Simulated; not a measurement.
# KI (Fm-3m): how far a G0W0 gap depends on its settings

Aim: test how the G0W0 gap of the published phase of KI (Fm-3m) moves with the number of bands, the screening cutoff and the other choices.

Code: an electronic-structure code. G0W0, plane waves. Calculated at 0 K for a non-magnetic cell.

1 further run of the same task is left out (it didn't finish).

### 1 The cell

The cell was relaxed beforehand with r2SCAN.

Space group Fm-3m (No. 225), cubic; a = 7.089 Å in the conventional setting, 44.53 Å³ an atom. Around K lie 6 I at 3.54 Å; around I lie 6 K at 3.54 Å.

Structure file:

```xyz
2
Lattice="0.0000 3.5446 3.5446 3.5446 0.0000 3.5446 3.5446 3.5446 0.0000" Properties=species:S:1:pos:R:3 pbc="T T T"
K     0.0000    0.0000    0.0000
I     3.5446    3.5446    3.5446
```

### 2 From PBE, 2 empty bands, 80 eV

File input.yaml:

```yaml
crystal:
  lattice:
    - [0.0, 3.5445661401, 3.5445661401]
    - [3.5445661401, 0.0, 3.5445661401]
    - [3.5445661401, 3.5445661401, 0.0]
  atoms:
    - { symbol: K, position: [0.0, 0.0, 0.0] }
    - { symbol: I, position: [0.5, 0.5, 0.5] }
kpoints:
  mp_grid: { grid: [2, 2, 2] }
hamiltonian:
  xc: pbe
scf:
  occupations: { method: fixed }
gw:
  n_empty_bands: 2
  ecut_chi: 80
  qp_bands: [v1, c1]
  qp_kpoints: band_edges
  screening: { model: contour_deformation }
```

Launch:

```bash
$ dft run input.yaml --threads 4 --pin off --max-ram 3686MiB --backend cpu --events-out ev --progress --plain --runs-dir out
```

Standard output:

```text
Warning: RAYON_NUM_THREADS=4 ignored (pool sized by the plan → 4); use --threads N
Engine: dft, aarch64-unknown-linux-gnu
Pseudopotentials: kind: paw
Pseudopotential: K, paw, valence charge 9, recommended cutoff 420 eV (normal), K.paw
Pseudopotential: I, paw, valence charge 17, recommended cutoff 420 eV (normal), I.paw
Functional definition: PBE
  parameter kappa = 0.804
  parameter beta = 0.06672455060314922
  exchange = pbe_x(kappa = kappa, mu = beta*pi^2/3)
  correlation = pbe_c(beta = beta)
Crystal: 2 atoms, lattice volume = 89.067 Å³
Basis set: ecut = 420 eV, 1807 PW (Γ)
Bands: 17, of which v1, the nominal top of the filled ones, is band 13 counted from 1 (12 counted from 0)
Symmetry: 48 space group operations
Space group: Fm-3m (ITA 225), of the structure as read, at distance tolerance 4.5e-5 Å
k-points: 3 of 8
Non-local potential: K, projectors of the file, l = 0: 3, l = 1: 2, l = 2: 2
Non-local potential: I, projectors of the file, l = 0: 2, l = 1: 2, l = 2: 2, l = 3: 2
PAW form: soft (Blöchl's): semilocal exchange-correlation on the pseudo side does not see the compensation charge
PAW one-centre angular grid: K, 110 points (default); XC on 64 Gauss nodes
PAW one-centre angular grid: I, 590 points (default); XC on 64 Gauss nodes
Initial density: superposition of atomic densities (neutral atoms: chi_scale 0, normalization atom), corrected by the library's trained network
Initial wavefunctions: pseudopotential atomic-orbital guess
Functional: x = pbe(κ = 0.804, μ = 0.2195149727645171), c = pbe(β = 0.06672455060314922)
SCF iter   1: F=—  HF=-9053.548685 eV  |F-HF|=—  |Δ(HF+E_count)|=         —  Δρ=1.55e-3  dr2=6.62e-3  ethr=1.77e-3  ⟨swp⟩=5.7  Hψ=239  notcnv=0  defer=2
preconditioner: auto → none  [insulator: Δε(μ)=3.936 eV  Ē_g=13.851 eV  n_scr=14 (ndim 8)  ℏωp=14.7 eV  f_vac=0.141  ε∞_Penn≈2.1]
SCF iter   2: F=—  HF=-9053.546867 eV  |F-HF|=—  |Δ(HF+E_count)|=   1.82e-3  Δρ=5.44e-4  dr2=3.02e-4  ethr=2.55e-5  ⟨swp⟩=3.0  Hψ=123  notcnv=0  defer=4
SCF iter   3: F=—  HF=-9053.546977 eV  |F-HF|=—  |Δ(HF+E_count)|=   1.11e-4  Δρ=2.33e-4  dr2=6.48e-5  ethr=1.16e-6  ⟨swp⟩=2.0  Hψ=98  notcnv=0  defer=4
SCF iter   4: F=—  HF=-9053.547064 eV  |F-HF|=—  |Δ(HF+E_count)|=   8.67e-5  Δρ=4.66e-5  dr2=1.72e-6  ethr=2.49e-7  ⟨swp⟩=3.3  Hψ=95  notcnv=0  defer=4
iter 5 did not close the SCF: its close was put off for the readings that it lacked (scf_convergence_deferred on its scf_iter line)
SCF iter   5: F=-9053.547067 eV  HF=-9053.547067 eV  |F-HF|=1.80e-8  |Δ(HF+E_count)|=   3.53e-6  Δρ=5.45e-6  dr2=4.63e-8  ethr=6.63e-9  ⟨swp⟩=3.0  Hψ=97  notcnv=0  defer=4
SCF iter   6: F=-9053.547067 eV  HF=-9053.547067 eV  |F-HF|=1.78e-10  |Δ(HF+E_count)|=   5.12e-9  Δρ=1.17e-6  dr2=8.24e-10  ethr=1.78e-10  ⟨swp⟩=4.7  Hψ=255  notcnv=0
SCF 1 converged in 6 iterations: F = -9053.547067 eV  dr2 = 8.24e-10
NSCF: frozen V_eff on 3 k-points
G₀W₀ screening: q 1/3
G₀W₀ screening: q 2/3
G₀W₀ screening: q 3/3
G₀W₀ self-energy: k 1/3
G₀W₀ self-energy: k 2/3
G₀W₀ self-energy: k 3/3
NSCF: frozen V_eff on 1 k-points
NSCF: frozen V_eff on 1 k-points
SCF converged after 6 iterations
Free energy (F): -9053.547067 eV
Harris-Foulkes:  -9053.547067 eV  (|F-HF|=1.78e-10)
Internal energy: -9053.547067 eV  (E = F + TS)
E sigma→0 (E₀):  -9053.547067 eV
Fermi energy:    2.274697 eV
--- Per-component energies (eV) ---
  E_band       = -521.359285
  E_kinetic    = 443.626819
  E_local      = -2844.760945  (includes V_loc(G=0)·N_el)
  E_nonlocal   = -77.189998
  E_hartree    = 1349.277553
  E_xc         = -263.609630
  E_vxc        = -293.967610  (∫ρ·V_xc dr)
  E_paw        = -5599.339237  (= ΣΔE_a)
  E_vpaw       = -447.621765  (= ΣTr[D̂ρ^β])
  E_aug_tail   = 0.000005  (compensation charges beyond the density's cutoff)
  E_ewald      = -2061.551635
  E_smearing   = -0.000000  (= −TS)
  E_closure    = 0.000000  (closes the sum)
  Σ components = -9053.547067   (vs F -9053.547067, Δ=0.00e0)
--- Band table (eV) ---
  k-point 0: bands = ["-40.3777", "-40.3777", "-40.3752", "-40.3752", "-40.3752", "-26.3587", "-9.8439", "-9.8439", "-9.8439", "-8.1882", "2.2747", "2.2747", "2.2747", "6.1869", "8.7241", "8.7241", "8.7241"]
  k-point 1: bands = ["-40.3777", "-40.3777", "-40.3752", "-40.3752", "-40.3752", "-26.3567", "-9.9731", "-9.8462", "-9.8462", "-7.9302", "0.9655", "1.9421", "1.9421", "7.7637", "9.9225", "10.3704", "10.3704"]
  k-point 2: bands = ["-40.3777", "-40.3777", "-40.3752", "-40.3751", "-40.3751", "-26.3561", "-9.8866", "-9.8612", "-9.8612", "-8.0473", "1.2842", "1.9099", "1.9099", "7.1893", "7.9671", "10.2826", "10.8598"]
--- G₀W₀: contour deformation, 5 samples at zero and on the imaginary axis and 1 off it, 8 q-points, 2 empty bands' worth ---
  eigenvalues of the whole cell's RPA ε∞ on this k-mesh (on a slab, of 1 + 4πα/V) = 2.6330, 2.6330, 2.6330; static W/v taken at q = 0 is 0.379799
  bands read: the sum over 15 bands ends inside a degenerate multiplet in 1 slot, whose members it reads at an even weight; the widest, k=0: bands 15 to 17 (counted from 1) at 1/3 each
  gw.qp_kpoints: band_edges: 3 of 3 stored k-points solved, in 1 pass; an edge of the gap read off the rows below is read off those points alone
    ik  band        ε_KS         Σx   Σc(E_QP)       V_xc       Z   E_QP_lin       E_QP  E_QP is
     0    13      2.2747   -17.5797     2.2709   -14.1469  0.8238     1.0807     1.1128  root
     0    14      6.1869    -3.9930    -1.9299    -7.7675  0.8436     8.1115     8.0316  root
     1    13      1.9421   -16.9873     2.2780   -13.5130  0.8226     0.7109     0.7457  root
     1    14      7.7637    -3.4587    -1.8685    -7.0910  0.8453     9.6004     9.5276  root
     2    13      1.9099   -17.0904     2.2779   -13.5775  0.8223     0.6377     0.6749  root
     2    14      7.1893    -3.0424    -1.9082    -6.8114  0.8451     9.1320     9.0500  root
```

Wall time 0.85 s (4 threads of Arm Neoverse V2, shared host); peak memory 0.28 GiB.

The run ends with 6.92 eV on its mesh, which is not to be quoted. So few empty bands can't build the screening or the self-energy.

### 3 From PBE, 30 empty bands, 40 eV

input.yaml, as its differences from that of step 2:

```diff
@@ -15,4 +15,4 @@
 gw:
-  n_empty_bands: 2
-  ecut_chi: 80
+  n_empty_bands: 30
+  ecut_chi: 40
   qp_bands: [v1, c1]
```

Launch:

```bash
$ dft run input.yaml --threads 4 --pin off --max-ram 3686MiB --backend cpu --events-out ev --progress --plain --runs-dir out
```

Standard output:

```text
Warning: RAYON_NUM_THREADS=4 ignored (pool sized by the plan → 4); use --threads N
[... 9 set-up lines as earlier in the session ...]
Crystal: 2 atoms, lattice volume = 89.067 Å³
Basis set: ecut = 420 eV, 1807 PW (Γ)
Bands: 17, of which v1, the nominal top of the filled ones, is band 13 counted from 1 (12 counted from 0)
[... 2 set-up lines as earlier in the session ...]
k-points: 3 of 8
[... 8 set-up lines as earlier in the session ...]
SCF iter   1: F=—  HF=-9053.548685 eV  |F-HF|=—  |Δ(HF+E_count)|=         —  Δρ=1.55e-3  dr2=6.62e-3  ethr=1.77e-3  ⟨swp⟩=5.7  Hψ=239  notcnv=0  defer=2
preconditioner: auto → none  [insulator: Δε(μ)=3.936 eV  Ē_g=13.851 eV  n_scr=14 (ndim 8)  ℏωp=14.7 eV  f_vac=0.141  ε∞_Penn≈2.1]
SCF iter   2: F=—  HF=-9053.546867 eV  |F-HF|=—  |Δ(HF+E_count)|=   1.82e-3  Δρ=5.44e-4  dr2=3.02e-4  ethr=2.55e-5  ⟨swp⟩=3.0  Hψ=123  notcnv=0  defer=4
SCF iter   3: F=—  HF=-9053.546977 eV  |F-HF|=—  |Δ(HF+E_count)|=   1.11e-4  Δρ=2.33e-4  dr2=6.48e-5  ethr=1.16e-6  ⟨swp⟩=2.0  Hψ=98  notcnv=0  defer=4
SCF iter   4: F=—  HF=-9053.547064 eV  |F-HF|=—  |Δ(HF+E_count)|=   8.67e-5  Δρ=4.66e-5  dr2=1.72e-6  ethr=2.49e-7  ⟨swp⟩=3.3  Hψ=95  notcnv=0  defer=4
iter 5 did not close the SCF: its close was put off for the readings that it lacked (scf_convergence_deferred on its scf_iter line)
SCF iter   5: F=-9053.547067 eV  HF=-9053.547067 eV  |F-HF|=1.80e-8  |Δ(HF+E_count)|=   3.53e-6  Δρ=5.45e-6  dr2=4.63e-8  ethr=6.63e-9  ⟨swp⟩=3.0  Hψ=97  notcnv=0  defer=4
SCF iter   6: F=-9053.547067 eV  HF=-9053.547067 eV  |F-HF|=1.78e-10  |Δ(HF+E_count)|=   5.12e-9  Δρ=1.17e-6  dr2=8.24e-10  ethr=1.78e-10  ⟨swp⟩=4.7  Hψ=255  notcnv=0
SCF 1 converged in 6 iterations: F = -9053.547067 eV  dr2 = 8.24e-10
NSCF: frozen V_eff on 3 k-points
G₀W₀ screening: q 1/3
G₀W₀ screening: q 2/3
G₀W₀ screening: q 3/3
G₀W₀ self-energy: k 1/3
G₀W₀ self-energy: k 2/3
G₀W₀ self-energy: k 3/3
NSCF: frozen V_eff on 1 k-points
NSCF: frozen V_eff on 1 k-points
SCF converged after 6 iterations
Free energy (F): -9053.547067 eV
Harris-Foulkes:  -9053.547067 eV  (|F-HF|=1.78e-10)
Internal energy: -9053.547067 eV  (E = F + TS)
E sigma→0 (E₀):  -9053.547067 eV
Fermi energy:    2.274697 eV
--- Per-component energies (eV) ---
  E_band       = -521.359285
  E_kinetic    = 443.626819
  E_local      = -2844.760945  (includes V_loc(G=0)·N_el)
  E_nonlocal   = -77.189998
  E_hartree    = 1349.277553
  E_xc         = -263.609630
  E_vxc        = -293.967610  (∫ρ·V_xc dr)
  E_paw        = -5599.339237  (= ΣΔE_a)
  E_vpaw       = -447.621765  (= ΣTr[D̂ρ^β])
  E_aug_tail   = 0.000005  (compensation charges beyond the density's cutoff)
  E_ewald      = -2061.551635
  E_smearing   = -0.000000  (= −TS)
  E_closure    = 0.000000  (closes the sum)
  Σ components = -9053.547067   (vs F -9053.547067, Δ=0.00e0)
--- Band table (eV) ---
  k-point 0: bands = ["-40.3777", "-40.3777", "-40.3752", "-40.3752", "-40.3752", "-26.3587", "-9.8439", "-9.8439", "-9.8439", "-8.1882", "2.2747", "2.2747", "2.2747", "6.1869", "8.7241", "8.7241", "8.7241"]
  k-point 1: bands = ["-40.3777", "-40.3777", "-40.3752", "-40.3752", "-40.3752", "-26.3567", "-9.9731", "-9.8462", "-9.8462", "-7.9302", "0.9655", "1.9421", "1.9421", "7.7637", "9.9225", "10.3704", "10.3704"]
  k-point 2: bands = ["-40.3777", "-40.3777", "-40.3752", "-40.3751", "-40.3751", "-26.3561", "-9.8866", "-9.8612", "-9.8612", "-8.0473", "1.2842", "1.9099", "1.9099", "7.1893", "7.9671", "10.2826", "10.8598"]
--- G₀W₀: contour deformation, 5 samples at zero and on the imaginary axis and 1 off it, 8 q-points, 30 empty bands' worth ---
  eigenvalues of the whole cell's RPA ε∞ on this k-mesh (on a slab, of 1 + 4πα/V) = 3.2210, 3.2210, 3.2210; static W/v taken at q = 0 is 0.310466
  bands read: the sum over 43 bands ends inside a degenerate multiplet in 1 slot, whose members it reads at an even weight; the widest, k=2: bands 43 to 44 (counted from 1) at 1/2 each
  gw.qp_kpoints: band_edges: 3 of 3 stored k-points solved, in 1 pass; an edge of the gap read off the rows below is read off those points alone
    ik  band        ε_KS         Σx   Σc(E_QP)       V_xc       Z   E_QP_lin       E_QP  E_QP is
     0    13      2.2747   -17.5797     2.5165   -14.1469  0.7973     1.3442     1.3584  root
     0    14      6.1869    -3.9930    -3.0618    -7.7675  0.8269     6.9075     6.8997  root
     1    13      1.9421   -16.9873     2.4944   -13.5130  0.7961     0.9455     0.9621  root
     1    14      7.7637    -3.4587    -2.9527    -7.0910  0.8246     8.4507     8.4434  root
     2    13      1.9099   -17.0904     2.5045   -13.5775  0.7962     0.8839     0.9016  root
     2    14      7.1893    -3.0424    -2.9172    -6.8114  0.8262     8.0525     8.0410  root
```

Run time: 0.94 s. Hardware: 4 threads of Arm Neoverse V2, shared host; peak memory 0.29 GiB.

On its 2×2×2 mesh the gap goes from 3.91 eV (PBE) to 5.54 eV, a shift of +1.63 eV, with 30 empty bands and a screening cutoff of 40 eV. The renormalisation factors Z of the two edge bands lie between 0.80 and 0.83.

[end of part 1 of 2]
